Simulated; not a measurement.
**WS₂: a line through a two-coordinate scan**

How does the energy of WS₂ (P-6m2, No. 187; 3 atoms in the cell) vary with equal normal strain along x, y and z, at amplitude of mode 7 (359 cm⁻¹) = −0.04 Å?

Program: an electronic-structure code. Level of theory: DFT PBEsol+D3(BJ), scalar-relativistic, plane waves, PAW. These are calculated values, not measurements.

16 further runs of the same task are left out: 16 set aside as unsound or not needed.

## (1) The starting structure

Symmetry: P-6m2, No. 187, hexagonal system. Conventional cell: a = 3.124 Å, b = 3.124 Å, c = 16.938 Å, α = 90.00°, β = 90.00°, γ = 120.00°. W (site symmetry -6m2) has 6 S at 2.39 Å as nearest neighbours. Around S (site symmetry 3m) lie 3 W at 2.39 Å.

Coordinates:

```
W S
1.0
     3.12394    0.00000    0.00000
    -1.56197    2.70541    0.00000
     0.00000    0.00000   16.93754
W S
1 2
Direct
  0.33333 0.66667 0.00000
  0.66667 0.33333 0.90715
  0.66667 0.33333 0.09285
```

It goes back to an entry of the Materials Project, which need not be the stable form.

It is the result of an earlier relaxation at this level (volume 47.72 Å³/atom; gap on the mesh: 1.99 eV).

## (2) Plan of the line

The energy is mapped over a normal mode and a strain (zone-centre modes of the cell shown) (x along [1 0 0], y along [1 2 0], z along [0 0 1] of the conventional cell).

The axes are (1) amplitude of mode 7 (359 cm⁻¹), largest displacement in the unstrained cell: 7 values from −0.06 Å; (2) equal normal strain along x, y and z: 7 values from −2.50 %.

Nothing else is relaxed (the pattern is fixed in fractional coordinates). Energies count from the relaxed high-symmetry cell. Points are written as (first, second).

The modes come from a phonon run on the reference cell, made beforehand.

The patterns, per unit of each coordinate (Å):

| atom | x1 | y1 | z1 |
| --- | --- | --- | --- |
| W1 | 0.000 | -0.349 | 0.000 |
| S2 | 0.000 | 1.000 | 0.000 |
| S3 | 0.000 | 1.000 | 0.000 |

## (3) Grid point (−0.04 Å, −2.50 %)

The input, input.yaml:

```yaml
crystal:
  lattice:
    - [3.0458396072, 0.0, 0.0]
    - [-1.5229198036, 2.6377744757, 0.0]
    - [0.0, 0.0, 16.514097352]
  atoms:
    - { symbol: W, position: [0.3359117343, 0.6718234686, 0.0] }
    - { symbol: S, position: [0.6592740711, 0.3185481421, 0.9071511715] }
    - { symbol: S, position: [0.6592740711, 0.3185481421, 0.0928488285] }
basis:
  ecutwfc: 420
kpoints:
  mp_grid: { grid: [12, 12, 2] }
hamiltonian:
  xc: pbesol
  pseudopotentials: { kind: paw, paw: { folder: soft_1 } }
  dispersion: d3bj
scf:
  occupations: { method: gaussian, width: 0.05 }
output:
  forces: true
  stress: true
  eigenvalues: true
```

Launch:

```console
> dft run input.yaml --threads 1 --pin off --max-ram 2048MiB --backend cpu --events-out ev --progress --plain --runs-dir out
```

Standard output, shortened:

```text
Warning: <dir> the record states the generating functional pbe (its physics header spells it `PBE`), which answers neither for hamiltonian.xc's functional nor for the pbesol family's — results may be inconsistent (PPs are generated against a specific XC)
[...]
Warning: RAYON_NUM_THREADS=1 ignored (pool sized by the plan → 1); use --threads N
[...]
Pseudopotentials: kind: paw
Pseudopotential: W, paw, valence charge 14, recommended cutoff 420 eV (normal), <dir>
Pseudopotential: S, paw, valence charge 6, recommended cutoff 420 eV (normal), <dir>
Functional definition: PBEsol
[...]
Crystal: 3 atoms, lattice volume = 132.678 Å³
Basis set: ecut = 420 eV, 2587 PW (Γ), exchange–correlation on 48×48×240 points (8 copies of the dense FFT grid, shifted against one another)
Bands: 17, of which v1, the nominal top of the filled ones, is band 13 counted from 1 (12 counted from 0)
Symmetry: 4 space group operations
Space group: Amm2 (ITA 38), of the structure as read, at distance tolerance 5.1e-5 Å
k-points: 86 of 288 (time reversal used)
[...]
SCF iter   1: F=—  HF=-12031.119679 eV  |F-HF|=—  |Δ(HF+E_count)|=         —  Δρ=2.86e-2  dr2=1.51e0  ethr=3.10e-3  ⟨swp⟩=11.5  Hψ=12581  notcnv=0
[...]
SCF iter   9: F=-12030.613588 eV  HF=-12030.613588 eV  |F-HF|=1.48e-9  |Δ(HF+E_count)|=   2.50e-8  Δρ=2.26e-6  dr2=3.81e-9  ethr=2.76e-10  ⟨swp⟩=3.5  Hψ=6133  notcnv=0
[...]
SCF converged after 9 iterations
Free energy (F): -12030.613588 eV
[...]
E sigma→0 (E₀):  -12030.613588 eV
Fermi energy:    1.941944 eV
[...]
--- Forces (eV/Å), atoms counted from 1 ---
  atom   1  W      0.00000000    -1.48459934     0.00000000
  atom   2  S     -0.00000000     0.74229999    -1.64231072
  atom   3  S     -0.00000000     0.74229999     1.64231072
[...]
--- Stress (GPa, compression-positive) ---
        4.848636       0.000000       0.000000
        0.000000       6.341293       0.000000
        0.000000       0.000000       6.060167
  P = ⅓ Tr σ = 5.7500 GPa (57.500 kbar)
--- Band table (eV; the first three rows and the last of 86) ---
  k-point 0: bands = ["-72.7062", "-37.1286", "-36.8140", "-36.7900", "-14.5434", "-12.5775", "-6.0610", "-2.1849", "-2.0426", "-1.4498", "-0.9040", "-0.3704", "0.6549", "3.9152", "4.3406", "4.5529", "4.6551"]
[...]
```

It took 7.4 s on 1 thread of AMD EPYC 9R45 (Zen 5), shared host; peak memory 0.51 GiB.

That is 211 meV from the zero.

## (4) The run at (−0.04 Å, −1.67 %)

Edit input.yaml of step 3 so:

```diff
@@ -2,5 +2,5 @@
   lattice:
-    - [3.0458396072, 0.0, 0.0]
-    - [-1.5229198036, 2.6377744757, 0.0]
-    - [0.0, 0.0, 16.514097352]
+    - [3.0717682931, 0.0, 0.0]
+    - [-1.5358841466, 2.6602293764, 0.0]
+    - [0.0, 0.0, 16.6546788986]
   atoms:
```

Launch:

```console
> dft run input.yaml --threads 1 --pin off --max-ram 2048MiB --backend cpu --events-out ev --progress --plain --runs-dir out
```

Standard output, shortened:

```text
[...]
SCF converged after 8 iterations
Free energy (F): -12030.713289 eV
[...]
E sigma→0 (E₀):  -12030.713289 eV
Fermi energy:    1.770932 eV
[...]
--- Forces (eV/Å), atoms counted from 1 ---
  atom   1  W      0.00000000    -1.39602988     0.00000000
  atom   2  S     -0.00000000     0.69802002    -1.06660194
  atom   3  S     -0.00000000     0.69802002     1.06660194
[...]
--- Stress (GPa, compression-positive) ---
        2.893525      -0.000000       0.000000
       -0.000000       4.175851      -0.000000
        0.000000      -0.000000       3.863509
  P = ⅓ Tr σ = 3.6443 GPa (36.443 kbar)
--- Band table (eV; the first three rows and the last of 86) ---
  k-point 0: bands = ["-72.9286", "-37.3100", "-37.0300", "-37.0095", "-14.5300", "-12.6547", "-6.0769", "-2.2597", "-2.1233", "-1.5727", "-1.0323", "-0.5108", "0.5208", "3.6784", "4.0581", "4.3026", "4.3637"]
[...]
```

Run time: 6.5 s. Hardware: 1 thread of AMD EPYC 9R45 (Zen 5), shared host; peak memory 0.52 GiB.

On the map this point reads 111 meV.

## (5) The run at (−0.04 Å, −0.83 %)

Edit input.yaml of step 4 so:

```diff
@@ -2,5 +2,5 @@
   lattice:
-    - [3.0717682931, 0.0, 0.0]
-    - [-1.5358841466, 2.6602293764, 0.0]
-    - [0.0, 0.0, 16.6546788986]
+    - [3.0980093728, 0.0, 0.0]
+    - [-1.5490046864, 2.682954818, 0.0]
+    - [0.0, 0.0, 16.7969541989]
   atoms:
```

Launch:

```console
> dft run input.yaml --threads 1 --pin off --max-ram 2048MiB --backend cpu --events-out ev --progress --plain --runs-dir out
```

Standard output, shortened:

```text
[...]
SCF converged after 8 iterations
Free energy (F): -12030.771941 eV
[...]
E sigma→0 (E₀):  -12030.771941 eV
Fermi energy:    1.600765 eV
[...]
--- Forces (eV/Å), atoms counted from 1 ---
  atom   1  W     -0.00000000    -1.31061030     0.00000000
  atom   2  S      0.00000000     0.65531048    -0.52815219
  atom   3  S      0.00000000     0.65531048     0.52815219
[...]
--- Stress (GPa, compression-positive) ---
        1.129145       0.000000      -0.000000
        0.000000       2.217633      -0.000000
       -0.000000      -0.000000       1.872185
  P = ⅓ Tr σ = 1.7397 GPa (17.397 kbar)
--- Band table (eV; the first three rows and the last of 86) ---
  k-point 0: bands = ["-73.1497", "-37.4927", "-37.2444", "-37.2271", "-14.5165", "-12.7292", "-6.0940", "-2.3348", "-2.2042", "-1.6929", "-1.1590", "-0.6497", "0.3867", "3.4439", "3.7805", "4.0543", "4.0774"]
[...]
```

Wall time 6.8 s (1 thread of AMD EPYC 9R45 (Zen 5), shared host); peak memory 0.52 GiB.

That is 53 meV from the zero.

## (6) The run at (−0.04 Å, 0.00 %)

Edit input.yaml of step 5 so:

```diff
@@ -2,5 +2,5 @@
   lattice:
-    - [3.0980093728, 0.0, 0.0]
-    - [-1.5490046864, 2.682954818, 0.0]
-    - [0.0, 0.0, 16.7969541989]
+    - [3.1239380587, 0.0, 0.0]
+    - [-1.5619690294, 2.7054097187, 0.0]
+    - [0.0, 0.0, 16.9375357456]
   atoms:
@@ -23 +23,5 @@
   eigenvalues: true
+  write_density: true
+  write_potential: true
+  elf: true
+  volumetric_format: npy
```

Launch:

```console
> dft run input.yaml --threads 1 --pin off --max-ram 2048MiB --backend cpu --events-out ev --progress --plain --runs-dir out
```

Standard output:

```text
[... 36 lines left out ...]
SCF 1 converged in 9 iterations: F = -12030.791411 eV  dr2 = 1.26e-9
WARN: The output density's exchange-correlation potential varies sharply where the density is thin. Do not read a vacuum level from v_tot or v_xc, or from such a field of the output density. On a cell that repeats whose density bears no net charge and no dipole along the vacuum's axis use v_es (v_loc + v_h of the components); under efield.dipole_correction with no amplitude use v_es + v_field, which holds any external_charges[].barrier, or the levels of the report's work_function block, which leave it out; under a non-zero efield.amplitude the vacuum is tilted and has no level; on a cell that repeats and bears such a dipole with no correction it is tilted too, and efield.dipole_correction with no amplitude gives each side of its ramp a level where efield: is served; in a cell that repeats whose density bears a net charge (total_charge, or a fill off its count) it is curved and has none; of a slab under crystal.periodic whose density bears no net charge use v_es, which has a level on each side, short of where the two are joined; of another it falls or rises all the way out and has none; of a slab beside external_charges read slab_vacuum_level instead, which it has where they leave it neutral. The grid or the basis barely resolves most such structure, and the values can differ between equally converged runs; as a rule a tighter scf.convergence.dr2_threshold does not remove it. Where the density itself ripples (under the LDA too) a higher basis.ecutwfc lessens it. The files hold the spikes' plane waves up to the density's cutoff. Files: v_tot_of_output_density and the like, and their columns of v_z.tsv (output.write_potential); v_xc_of_output_density and the like, and their columns of v_comp_z.tsv (output.write_potential_components). Measured: with its Gaussian average of σ = 0.25 Å subtracted twice, the exchange-correlation potential is over 0.1 eV at 2 of the grid points where the equally averaged density (valence and model cores) is under 1e-3 e/Å³, and 0.116 eV at the most among them, at an averaged density of 1.3e-8 e/Å³. The input density's (outcome.potential() and, of a run that writes arrays, v_tot and v_xc) is over 0.1 eV, so measured, at 47 points of its own thin density, 0.199 eV at the most. See output.write_potential in the manual, Limitations
SCF converged after 9 iterations
Free energy (F): -12030.791411 eV
Harris-Foulkes:  -12030.791411 eV  (|F-HF|=5.57e-10)
Internal energy: -12030.791411 eV  (E = F + TS)
E sigma→0 (E₀):  -12030.791411 eV
Fermi energy:    1.436133 eV
--- Per-component energies (eV) ---
  E_band       = -462.081178
  E_kinetic    = 636.000472
  E_local      = -12712.552292  (includes V_loc(G=0)·N_el)
  E_nonlocal   = 46.888502
  E_hartree    = 6074.542378
  E_xc         = -443.127912
  E_vxc        = -397.846835  (∫ρ·V_xc dr)
  E_paw        = -9635.794946  (= ΣΔE_a)
  E_vpaw       = -183.656083  (= ΣTr[D̂ρ^β])
  E_aug_tail   = 0.000154  (compensation charges beyond the density's cutoff)
  E_ewald      = 4003.665970
  E_disp       = -0.759494  (pairwise vdW)
  E_core_change = 0.345757  (= ΣΔE_core)
  E_smearing   = -0.000000  (= −TS)
  E_closure    = -0.000000  (closes the sum)
  Σ components = -12030.791411   (vs F -12030.791411, Δ=0.00e0)
--- Forces (eV/Å), atoms counted from 1 ---
  atom   1  W      0.00000000    -1.23019845     0.00000000
  atom   2  S     -0.00000000     0.61509862    -0.03703333
  atom   3  S     -0.00000000     0.61509862     0.03703333
  max |Σ_I F_I| component: 1.20e-6 eV/Å
--- Stress (GPa, compression-positive) ---
       -0.421426      -0.000000      -0.000000
       -0.000000       0.492688       0.000000
       -0.000000       0.000000       0.113377
  P = ⅓ Tr σ = 0.0615 GPa (0.615 kbar)
--- Band table (eV; the first three rows and the last of 86) ---
  k-point 0: bands = ["-73.3633", "-37.6711", "-37.4511", "-37.4369", "-14.5026", "-12.7990", "-6.1112", "-2.4077", "-2.2825", "-1.8072", "-1.2807", "-0.7833", "0.2566", "3.2178", "3.5149", "3.8033", "3.8146"]
  k-point 1: bands = ["-73.3633", "-37.6711", "-37.4511", "-37.4369", "-14.5026", "-12.7990", "-6.1112", "-2.4077", "-2.2825", "-1.8072", "-1.2807", "-0.7833", "0.2566", "3.2178", "3.5149", "3.8033", "3.8146"]
  k-point 2: bands = ["-73.3618", "-37.6659", "-37.4797", "-37.4434", "-14.3760", "-12.7557", "-5.9607", "-2.6037", "-2.2818", "-2.2576", "-1.0121", "-1.0092", "0.2004", "3.2235", "3.4821", "3.6507", "3.6782"]
  k-point 85: bands = ["-73.3412", "-37.7673", "-37.6276", "-37.5943", "-12.2182", "-11.9019", "-5.4136", "-5.0655", "-3.6774", "-3.1517", "-2.9865", "-1.4924", "-0.1079", "2.9941", "3.9677", "4.1240", "5.5880"]
```

Run time: 9.5 s. Hardware: 1 thread of AMD EPYC 9R45 (Zen 5), shared host; peak memory 0.53 GiB.

Axes a, b and c in the maps are those of this run's conventional cell (a, b, c = 16.938, 3.124, 5.411 Å).

Density in a lattice plane of the grid's cell (edges 16.94 and 5.41 Å, at 0.000 of the third edge), which holds W and S.

Ten even steps from '0' (0.00 e/Å³) to '9' (5.14 e/Å³):
```
001000000000000000000010
010200000000000000000201
211000000000000000000011
950000000000000000000005
200000000000000000000000
000000000000000000000000
```
Columns run along the first of these edges and rows up along the second, over one cell in 24 and 6 even steps from the bottom left corner. Atoms in the plane (fractional): W at (0.00, 0.34), S at (0.91, 0.66), S at (0.09, 0.66).

ELF in the same plane.

Ten even steps from ' ' (0.00) to '@' (0.91):
```
--++##%%++..                          ..++%%##++
..##  %%@@**                          **@@%%  ##
--==@@@@**..                          ..**@@@@==
  **::                                      ::**
==....                                      ....
++::                                          ::
```
Columns run along the first of these edges and rows up along the second, over one cell in 24 and 6 even steps from the bottom left corner. Atoms in the plane (fractional): W at (0.00, 0.34), S at (0.91, 0.66), S at (0.09, 0.66).

Both are smooth fields of the valence electrons: close to the nuclei they are not physical.

The highest ELF values outside the cores: 0.95 beside S, off the lines to its neighbours, 1.0 Å from S; 0.86 on the S–W line, 0.8 Å from S; 0.54 between the atoms, 1.8 Å from W.

Energy on the map's scale: 33 meV.

## (7) Point (−0.04 Å, 0.83 %)

Edit input.yaml of step 6 so:

```diff
@@ -2,5 +2,5 @@
   lattice:
-    - [3.1239380587, 0.0, 0.0]
-    - [-1.5619690294, 2.7054097187, 0.0]
-    - [0.0, 0.0, 16.9375357456]
+    - [3.1498667446, 0.0, 0.0]
+    - [-1.5749333723, 2.7278646193, 0.0]
+    - [0.0, 0.0, 17.0781172923]
   atoms:
@@ -23,5 +23 @@
   eigenvalues: true
-  write_density: true
-  write_potential: true
-  elf: true
-  volumetric_format: npy
```

Launch:

```console
> dft run input.yaml --threads 1 --pin off --max-ram 2048MiB --backend cpu --events-out ev --progress --plain --runs-dir out
```

Standard output, shortened:

```text
Warning: <dir> the record states the generating functional pbe (its physics header spells it `PBE`), which answers neither for hamiltonian.xc's functional nor for the pbesol family's — results may be inconsistent (PPs are generated against a specific XC)
[...]
Warning: RAYON_NUM_THREADS=1 ignored (pool sized by the plan → 1); use --threads N
[...]
[... 4 set-up lines as earlier in the session ...]
[...]
Crystal: 3 atoms, lattice volume = 146.742 Å³
Basis set: ecut = 420 eV, 2841 PW (Γ), exchange–correlation on 48×48×240 points (8 copies of the dense FFT grid, shifted against one another)
Bands: 17, of which v1, the nominal top of the filled ones, is band 13 counted from 1 (12 counted from 0)
[... 1 set-up line as earlier in the session ...]
Space group: Amm2 (ITA 38), of the structure as read, at distance tolerance 5.3e-5 Å
k-points: 86 of 288 (time reversal used)
[...]
SCF iter   1: F=—  HF=-12031.213670 eV  |F-HF|=—  |Δ(HF+E_count)|=         —  Δρ=2.73e-2  dr2=1.28e0  ethr=3.10e-3  ⟨swp⟩=11.0  Hψ=12001  notcnv=0
[...]
SCF iter   8: F=-12030.775655 eV  HF=-12030.775655 eV  |F-HF|=8.66e-9  |Δ(HF+E_count)|=   1.45e-7  Δρ=2.63e-6  dr2=1.33e-8  ethr=3.85e-10  ⟨swp⟩=6.0  Hψ=9483  notcnv=0
[...]
SCF converged after 8 iterations
Free energy (F): -12030.775655 eV
[...]
E sigma→0 (E₀):  -12030.775655 eV
Fermi energy:    1.274010 eV
[...]
--- Forces (eV/Å), atoms counted from 1 ---
  atom   1  W      0.00000000    -1.15358132     0.00000000
  atom   2  S     -0.00000000     0.57679442     0.41610889
  atom   3  S      0.00000000     0.57679442    -0.41610889
[...]
--- Stress (GPa, compression-positive) ---
       -1.798440       0.000000       0.000000
        0.000000      -1.043043       0.000000
        0.000000       0.000000      -1.456573
  P = ⅓ Tr σ = -1.4327 GPa (-14.327 kbar)
--- Band table (eV; the first three rows and the last of 86) ---
  k-point 0: bands = ["-73.5729", "-37.8483", "-37.6538", "-37.6424", "-14.4894", "-12.8661", "-6.1294", "-2.4801", "-2.3603", "-1.9181", "-1.3998", "-0.9141", "0.1280", "2.9963", "3.2567", "3.5369", "3.5796"]
[...]
```

It took 7.3 s on 1 thread of AMD EPYC 9R45 (Zen 5), shared host; peak memory 0.54 GiB.

On the map this point reads 49 meV.

## (8) Changing settings: occupations.method tetrahedron, preconditioner resta, ecutwfc left out, width left out

Edit input.yaml of step 7 so:

```diff
@@ -9,4 +9,2 @@
     - { symbol: S, position: [0.6592740711, 0.3185481421, 0.0928488285] }
-basis:
-  ecutwfc: 420
 kpoints:
@@ -18,6 +16,7 @@
 scf:
-  occupations: { method: gaussian, width: 0.05 }
+  occupations: { method: tetrahedron }
+  mixing: { preconditioner: resta }
 output:
   forces: true
+  eigenvalues: true
   stress: true
-  eigenvalues: true
```

Launch:

```console
> dft run input.yaml --threads 1 --pin off --max-ram 2048MiB --backend cpu --events-out ev --progress --plain --runs-dir out
```

Standard output, shortened:

```text
Warning: output.forces, output.stress, relax.cell or npt_langevin: where a Kohn–Sham band that disperses or a degenerate level is filled in part under the method tetrahedron, the forces or the stress that this run publishes need not agree with its energy (scf.occupations.method in the [...]
Warning: <dir> the record states the generating functional pbe (its physics header spells it `PBE`), which answers neither for hamiltonian.xc's functional nor for the pbesol family's — results may be inconsistent (PPs are generated against a specific XC)
[...]
Warning: RAYON_NUM_THREADS=1 ignored (pool sized by the plan → 1); use --threads N
[...]
[... 4 set-up lines as earlier in the session ...]
[...]
Crystal: 3 atoms, lattice volume = 146.742 Å³
Basis set: ecut = 420 eV, 2841 PW (Γ), exchange–correlation on 48×48×240 points (8 copies of the dense FFT grid, shifted against one another)
Bands: 17, of which v1, the nominal top of the filled ones, is band 13 counted from 1 (12 counted from 0)
[...]
SCF iter   8: F=-12030.775655 eV  HF=-12030.775655 eV  |F-HF|=8.36e-9  |Δ(HF+E_count)|=   2.52e-7  Δρ=3.07e-6  dr2=2.07e-8  ethr=3.85e-10  ⟨swp⟩=6.0  Hψ=6412  notcnv=0
[...]
SCF converged after 8 iterations
Stability not checked: this state was not tested for a lower state beside it, because cold or Methfessel-Paxton smearing, or corrected tetrahedra, fill the levels in a way that the test cannot read (fill_not_monotonic; see scf.lower_state_search)
Free energy (F): -12030.775655 eV
[...]
E sigma→0 (E₀):  -12030.775655 eV
Fermi energy:    0.339646 eV
[...]
--- Forces (eV/Å), atoms counted from 1 ---
  atom   1  W      0.00000000    -1.15358550     0.00000000
  atom   2  S     -0.00000000     0.57679871     0.41610061
  atom   3  S      0.00000000     0.57679871    -0.41610061
[...]
--- Stress (GPa, compression-positive) ---
       -1.798467       0.000000       0.000000
        0.000000      -1.043052       0.000000
        0.000000       0.000000      -1.456561
  P = ⅓ Tr σ = -1.4327 GPa (-14.327 kbar)
--- Band table (eV; the first three rows and the last of 86) ---
  k-point 0: bands = ["-73.5730", "-37.8484", "-37.6539", "-37.6425", "-14.4896", "-12.8662", "-6.1295", "-2.4802", "-2.3604", "-1.9182", "-1.3999", "-0.9142", "0.1279", "2.9962", "3.2566", "3.5368", "3.5795"]
[...]
```

Run time: 6.2 s. Hardware: 1 thread of AMD EPYC 9R45 (Zen 5), shared host; peak memory 0.53 GiB.

| run | ending | energy change | pressure (GPa) | gap (eV) | force (eV/Å) | cycles | time |
| --- | --- | --- | --- | --- | --- | --- | --- |
| step 7 | converged | 0 | -1.4 | 1.87 | 1.15 | 8 | 7.3 s |
| variant | converged | 0.0 meV/atom (σ→0) | -1.4 | 1.87 | 1.15 | 8 | 6.2 s |

The changed input (smearing and mixing) leaves the energy the same to the digits printed.

(Continued in part 2 of 2.)
